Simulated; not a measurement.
# In2SbAs: Ga on a As site

What does Ga on a As site do to the electrons of In2SbAs (R3m host)? The defect is relaxed in a supercell and its densities are compared with the perfect crystal's.

Program: an electronic-structure code. Level of theory: DFT PBE, scalar-relativistic, plane waves, PAW. These are calculated values, not measurements.

### Step 1. Starting point

Symmetry: R3m, No. 160, trigonal system. Conventional cell: a = 4.540 Å, b = 4.540 Å, c = 22.204 Å, α = 90.00°, β = 90.00°, γ = 120.00°. Around In (site symmetry 3m) lie 1 As at 2.67 Å and 3 Sb at 2.82 Å. In (site symmetry 3m) is surrounded by 3 As at 2.74 Å and 1 Sb at 2.88 Å. Sb (site symmetry 3m) is surrounded by 4 In at 2.82 to 2.88 Å. As (site symmetry 3m) is surrounded by 4 In at 2.67 to 2.74 Å.

Coordinates:

```cif
data_structure
_symmetry_space_group_name_H-M 'P 1'
_symmetry_Int_Tables_number 1
_cell_length_a 9.0793
_cell_length_b 15.0330
_cell_length_c 15.7259
_cell_angle_alpha 95.001
_cell_angle_beta 90.000
_cell_angle_gamma 98.684
_cell_volume 2113.54
loop_
_atom_site_label
_atom_site_type_symbol
_atom_site_fract_x
_atom_site_fract_y
_atom_site_fract_z
_atom_site_occupancy
In1 In 0.62684 0.50737 0.87561 1
In2 In 0.12684 0.50737 0.87561 1
In3 In 0.37684 0.50737 0.62561 1
In4 In 0.25184 0.00737 0.75061 1
In5 In 0.87684 0.50737 0.62561 1
In6 In 0.75184 0.00737 0.75061 1
In7 In 0.12684 0.50737 0.37561 1
In8 In 0.00184 0.00737 0.50061 1
In9 In 0.62684 0.50737 0.37561 1
In10 In 0.50184 0.00737 0.50061 1
In11 In 0.87684 0.50737 0.12561 1
In12 In 0.75184 0.00737 0.25061 1
In13 In 0.37684 0.50737 0.12561 1
In14 In 0.25184 0.00737 0.25061 1
In15 In 0.50184 0.00737 0.00061 1
In16 In 0.00184 0.00737 0.00061 1
In17 In 0.81068 0.24270 0.93689 1
In18 In 0.31068 0.24270 0.93689 1
In19 In 0.56068 0.24270 0.68689 1
In20 In 0.43568 0.74270 0.81189 1
In21 In 0.06068 0.24270 0.68689 1
In22 In 0.93568 0.74270 0.81189 1
In23 In 0.31068 0.24270 0.43689 1
In24 In 0.18568 0.74270 0.56189 1
In25 In 0.81068 0.24270 0.43689 1
In26 In 0.68568 0.74270 0.56189 1
In27 In 0.06068 0.24270 0.18689 1
In28 In 0.93568 0.74270 0.31189 1
In29 In 0.56068 0.24270 0.18689 1
In30 In 0.43568 0.74270 0.31189 1
In31 In 0.68568 0.74270 0.06189 1
In32 In 0.18568 0.74270 0.06189 1
Sb1 Sb 0.85926 0.43704 0.95309 1
Sb2 Sb 0.35926 0.43704 0.95309 1
Sb3 Sb 0.60926 0.43704 0.70309 1
Sb4 Sb 0.48426 0.93704 0.82809 1
Sb5 Sb 0.10926 0.43703 0.70309 1
Sb6 Sb 0.98426 0.93704 0.82809 1
Sb7 Sb 0.35926 0.43703 0.45309 1
Sb8 Sb 0.23426 0.93704 0.57809 1
Sb9 Sb 0.85926 0.43703 0.45309 1
Sb10 Sb 0.73426 0.93704 0.57809 1
Sb11 Sb 0.10926 0.43703 0.20309 1
Sb12 Sb 0.98426 0.93704 0.32809 1
Sb13 Sb 0.60926 0.43703 0.20309 1
Sb14 Sb 0.48426 0.93703 0.32809 1
Sb15 Sb 0.73426 0.93704 0.07809 1
Sb16 Sb 0.23426 0.93704 0.07809 1
As1 As 0.67197 0.68790 0.89066 1
As2 As 0.17197 0.68790 0.89066 1
As3 As 0.42197 0.68790 0.64066 1
As4 As 0.29697 0.18790 0.76566 1
As5 As 0.92197 0.68790 0.64066 1
As6 As 0.79697 0.18790 0.76566 1
As7 As 0.17197 0.68790 0.39066 1
As8 As 0.04697 0.18790 0.51566 1
As9 As 0.67197 0.68790 0.39066 1
As10 As 0.54697 0.18790 0.51566 1
As11 As 0.92197 0.68790 0.14066 1
As12 As 0.79697 0.18790 0.26566 1
As13 As 0.42197 0.68790 0.14066 1
As14 As 0.29697 0.18790 0.26566 1
As15 As 0.54697 0.18790 0.01566 1
As16 As 0.04697 0.18790 0.01566 1
```

The runs take a perfect supercell of 64 atoms; the defect goes to fractional position (0.672, 0.688, 0.891).

### Step 2. The perfect supercell

The input, input.yaml:

```yaml
crystal:
  lattice:
    - [4.539666, 7.862931, 0.0]
    - [0.0, -2.620977, -14.802741]
    - [-13.618998, 7.862932, 0.0]
  atoms:
    - { symbol: In, position: [0.626842, 0.507368, 0.875614] }
    - { symbol: In, position: [0.126842, 0.507367, 0.875614] }
    - { symbol: In, position: [0.376842, 0.507367, 0.625614] }
    - { symbol: In, position: [0.251842, 0.007368, 0.750614] }
    - { symbol: In, position: [0.876842, 0.507367, 0.625614] }
    - { symbol: In, position: [0.751842, 0.007368, 0.750614] }
    - { symbol: In, position: [0.126842, 0.507367, 0.375614] }
    - { symbol: In, position: [0.001842, 0.007368, 0.500614] }
    - { symbol: In, position: [0.626842, 0.507367, 0.375614] }
    - { symbol: In, position: [0.501842, 0.007368, 0.500614] }
    - { symbol: In, position: [0.876842, 0.507367, 0.125614] }
    - { symbol: In, position: [0.751842, 0.007368, 0.250614] }
    - { symbol: In, position: [0.376842, 0.507367, 0.125614] }
    - { symbol: In, position: [0.251842, 0.007368, 0.250614] }
    - { symbol: In, position: [0.501842, 0.007368, 0.000614] }
    - { symbol: In, position: [0.001842, 0.007368, 0.000614] }
    - { symbol: In, position: [0.810675, 0.242701, 0.936892] }
    - { symbol: In, position: [0.310675, 0.242701, 0.936892] }
    - { symbol: In, position: [0.560675, 0.242701, 0.686892] }
    - { symbol: In, position: [0.435675, 0.7427, 0.811892] }
    - { symbol: In, position: [0.060675, 0.242701, 0.686892] }
    - { symbol: In, position: [0.935675, 0.7427, 0.811892] }
    - { symbol: In, position: [0.310675, 0.242701, 0.436892] }
    - { symbol: In, position: [0.185675, 0.7427, 0.561892] }
    - { symbol: In, position: [0.810675, 0.242701, 0.436892] }
    - { symbol: In, position: [0.685675, 0.7427, 0.561892] }
    - { symbol: In, position: [0.060675, 0.242701, 0.186892] }
    - { symbol: In, position: [0.935675, 0.7427, 0.311892] }
    - { symbol: In, position: [0.560675, 0.242701, 0.186892] }
    - { symbol: In, position: [0.435675, 0.7427, 0.311892] }
    - { symbol: In, position: [0.685675, 0.7427, 0.061892] }
    - { symbol: In, position: [0.185675, 0.7427, 0.061892] }
    - { symbol: Sb, position: [0.859259, 0.437036, 0.953086] }
    - { symbol: Sb, position: [0.359259, 0.437035, 0.953086] }
    - { symbol: Sb, position: [0.609259, 0.437035, 0.703086] }
    - { symbol: Sb, position: [0.484259, 0.937036, 0.828086] }
    - { symbol: Sb, position: [0.109259, 0.437035, 0.703086] }
    - { symbol: Sb, position: [0.984259, 0.937036, 0.828086] }
    - { symbol: Sb, position: [0.359259, 0.437035, 0.453086] }
    - { symbol: Sb, position: [0.234259, 0.937036, 0.578086] }
    - { symbol: Sb, position: [0.859259, 0.437035, 0.453086] }
    - { symbol: Sb, position: [0.734259, 0.937036, 0.578086] }
    - { symbol: Sb, position: [0.109259, 0.437035, 0.203086] }
    - { symbol: Sb, position: [0.984259, 0.937036, 0.328086] }
    - { symbol: Sb, position: [0.609259, 0.437035, 0.203086] }
    - { symbol: Sb, position: [0.484259, 0.937035, 0.328086] }
    - { symbol: Sb, position: [0.734259, 0.937036, 0.078086] }
    - { symbol: Sb, position: [0.234259, 0.937036, 0.078086] }
    - { symbol: As, position: [0.671974, 0.687896, 0.890658] }
    - { symbol: As, position: [0.171974, 0.687896, 0.890658] }
    - { symbol: As, position: [0.421974, 0.687896, 0.640658] }
    - { symbol: As, position: [0.296974, 0.187896, 0.765658] }
    - { symbol: As, position: [0.921974, 0.687897, 0.640658] }
    - { symbol: As, position: [0.796974, 0.187896, 0.765658] }
    - { symbol: As, position: [0.171974, 0.687896, 0.390658] }
    - { symbol: As, position: [0.046974, 0.187896, 0.515658] }
    - { symbol: As, position: [0.671974, 0.687896, 0.390658] }
    - { symbol: As, position: [0.546974, 0.187896, 0.515658] }
    - { symbol: As, position: [0.921974, 0.687896, 0.140658] }
    - { symbol: As, position: [0.796974, 0.187896, 0.265658] }
    - { symbol: As, position: [0.421974, 0.687896, 0.140658] }
    - { symbol: As, position: [0.296974, 0.187896, 0.265658] }
    - { symbol: As, position: [0.546974, 0.187896, 0.015658] }
    - { symbol: As, position: [0.046974, 0.187896, 0.015658] }
basis:
  ecutwfc: 420
  fft_grid_basis: typed
kpoints:
  mp_grid: { grid: [2, 1, 1] }
hamiltonian:
  xc: pbe
  pseudopotentials: { kind: paw }
scf:
  occupations: { method: gaussian, width: 0.05 }
output:
  forces: true
  stress: false
  eigenvalues: true
  bader: false
  write_density: true
  volumetric_format: npy
```

Launch:

```sh
> dft run input.yaml --threads 8 --pin off --max-ram 16384MiB --backend cpu --events-out ev --progress --plain --runs-dir out
```

The log of the run, cut to the lines that bear on the results:

```text
Warning: the atoms were moved onto the symmetric positions of the space group found under crystal.symmetry.tolerance 1.0e-5 (fractional; no operation is sought that the atoms, as they stand in a round, miss by more than twice it, and no atom is moved by as much as it), and the run uses [...]
Warning: RAYON_NUM_THREADS=8 ignored (pool sized by the plan → 8); use --threads N
[...]
Pseudopotentials: kind: paw
Pseudopotential: In, paw, valence charge 13, recommended cutoff 420 eV (normal), In.paw
Pseudopotential: Sb, paw, valence charge 15, recommended cutoff 420 eV (normal), Sb.paw
Pseudopotential: As, paw, valence charge 15, recommended cutoff 420 eV (normal), As.paw
Functional definition: PBE
[...]
Crystal: 64 atoms, lattice volume = 2113.540 Å³
[...]
SCF iter   8: F=-360590.404266 eV  HF=-360590.404266 eV  |F-HF|=1.75e-9  |Δ(HF+E_count)|=   2.02e-7  Δρ=7.81e-7  dr2=1.10e-8  ethr=1.12e-11  ⟨swp⟩=11.5  Hψ=5500  notcnv=0
[...]
SCF converged after 8 iterations
Free energy (F): -360590.404266 eV
[...]
E sigma→0 (E₀):  -360590.390166 eV
Entropy (-TS):   -0.028201 eV (-0.441 meV/atom)
Fermi energy:    6.857324 eV
[...]
--- Forces (eV/Å), atoms counted from 1 ---
  atom   1  In     0.02880442    -0.00666527    -0.10482799
  atom   2  In     0.02880442    -0.00666527    -0.10482799
  atom   3  In     0.02880442    -0.00666527    -0.10482799
  atom   4  In     0.02880442    -0.00666527    -0.10482799
  atom   5  In     0.02880442    -0.00666527    -0.10482799
  atom   6  In     0.02880442    -0.00666527    -0.10482799
  atom   7  In     0.02880442    -0.00666527    -0.10482799
  atom   8  In     0.02880442    -0.00666527    -0.10482799
[...]
--- Band table (eV) ---
[...]
```

Wall time 41 s (8 threads of Arm Neoverse V1, shared host); peak memory 9.7 GiB.

### Step 3. Relaxing the defect cell


Edit input.yaml of step 2 so:

```diff
@@ -6,3 +6,3 @@
   atoms:
-    - { symbol: In, position: [0.626842, 0.507368, 0.875614] }
+    - { symbol: In, position: [0.6236413229, 0.51120224, 0.8704897707], spin: 0.5 }
     - { symbol: In, position: [0.126842, 0.507367, 0.875614] }
@@ -25,5 +25,5 @@
     - { symbol: In, position: [0.560675, 0.242701, 0.686892] }
-    - { symbol: In, position: [0.435675, 0.7427, 0.811892] }
+    - { symbol: In, position: [0.4346187445, 0.743247331, 0.8105729181], spin: 0.5 }
     - { symbol: In, position: [0.060675, 0.242701, 0.686892] }
-    - { symbol: In, position: [0.935675, 0.7427, 0.811892] }
+    - { symbol: In, position: [0.9341680539, 0.7423526968, 0.8106360757], spin: 0.5 }
     - { symbol: In, position: [0.310675, 0.242701, 0.436892] }
@@ -36,3 +36,3 @@
     - { symbol: In, position: [0.435675, 0.7427, 0.311892] }
-    - { symbol: In, position: [0.685675, 0.7427, 0.061892] }
+    - { symbol: In, position: [0.6809637707, 0.7408273675, 0.0576777085], spin: 0.5 }
     - { symbol: In, position: [0.185675, 0.7427, 0.061892] }
@@ -54,3 +54,3 @@
     - { symbol: Sb, position: [0.234259, 0.937036, 0.078086] }
-    - { symbol: As, position: [0.671974, 0.687896, 0.890658] }
+    - { symbol: Ga, position: [0.6803947451, 0.6863135638, 0.891629884], spin: 0.5 }
     - { symbol: As, position: [0.171974, 0.687896, 0.890658] }
@@ -70,2 +70,4 @@
     - { symbol: As, position: [0.046974, 0.187896, 0.015658] }
+magnetization:
+  spin_polarized: true
 basis:
@@ -83,5 +85,10 @@
   stress: false
-  eigenvalues: true
+  eigenvalues: false
   bader: false
-  write_density: true
+  write_density: false
   volumetric_format: npy
+  populations: true
+relax:
+  adjacent_minimum: "off"
+  max_steps: 30
+  f_tol: 0.05
```

Launch:

```sh
> dft run input.yaml --threads 8 --pin off --max-ram 16384MiB --backend cpu --events-out ev --progress --plain --runs-dir out
```

The log of the run, cut to the lines that bear on the results:

```text
settings of this run that can trade accuracy for cost: output.eigenvalues: false. Do not mix this run's numbers with those of runs without the same settings; the input reference describes each key
Warning: RAYON_NUM_THREADS=8 ignored (pool sized by the plan → 8); use --threads N
[...]
Pseudopotentials: kind: paw
Pseudopotential: In, paw, valence charge 13, recommended cutoff 420 eV (normal), In.paw
Pseudopotential: Sb, paw, valence charge 15, recommended cutoff 420 eV (normal), Sb.paw
Pseudopotential: Ga, paw, valence charge 13, recommended cutoff 420 eV (normal), Ga.paw
[...]
WARN: the starting moments were not kept: the SCF closed with an absolute magnetisation of 4.0e-2 μB, where they sum to 2.5 μB in size (5 sites). That is at most 0.1 of that sum. Measured as dr2_m measures the in/out step, that magnetisation stands 2.2e-5 eV from none, at or under the [...]
    51     As     15.2264     0.0000
    52     As     15.2202     0.0000
    53     As     15.2225     0.0001
    54     As     15.2312    -0.0000
    55     As     15.2289     0.0000
    56     As     15.2257     0.0000
    57     As     15.2268     0.0001
    58     As     15.2198     0.0000
    59     As     15.2263     0.0001
    60     As     15.2186     0.0000
    61     As     15.2269     0.0000
    62     As     15.2203     0.0001
    63     As     15.2216     0.0001
  spilling = 0.001333 (of n_electrons = 894.000000)
settings of this run that can trade accuracy for cost: output.eigenvalues: false. Do not mix this run's numbers with those of runs without the same settings; the input reference describes each key
```

Run time: 7.4 min. Hardware: 8 threads of Arm Neoverse V1, shared host; peak memory 11 GiB.

```csv
step,energy from step 1 (eV),largest force component (eV/Å)
1,0.000,0.407
2,0.001,0.566
3,-0.111,0.136
4,-0.134,0.035
```

(Part 1 of 3 ends here.)
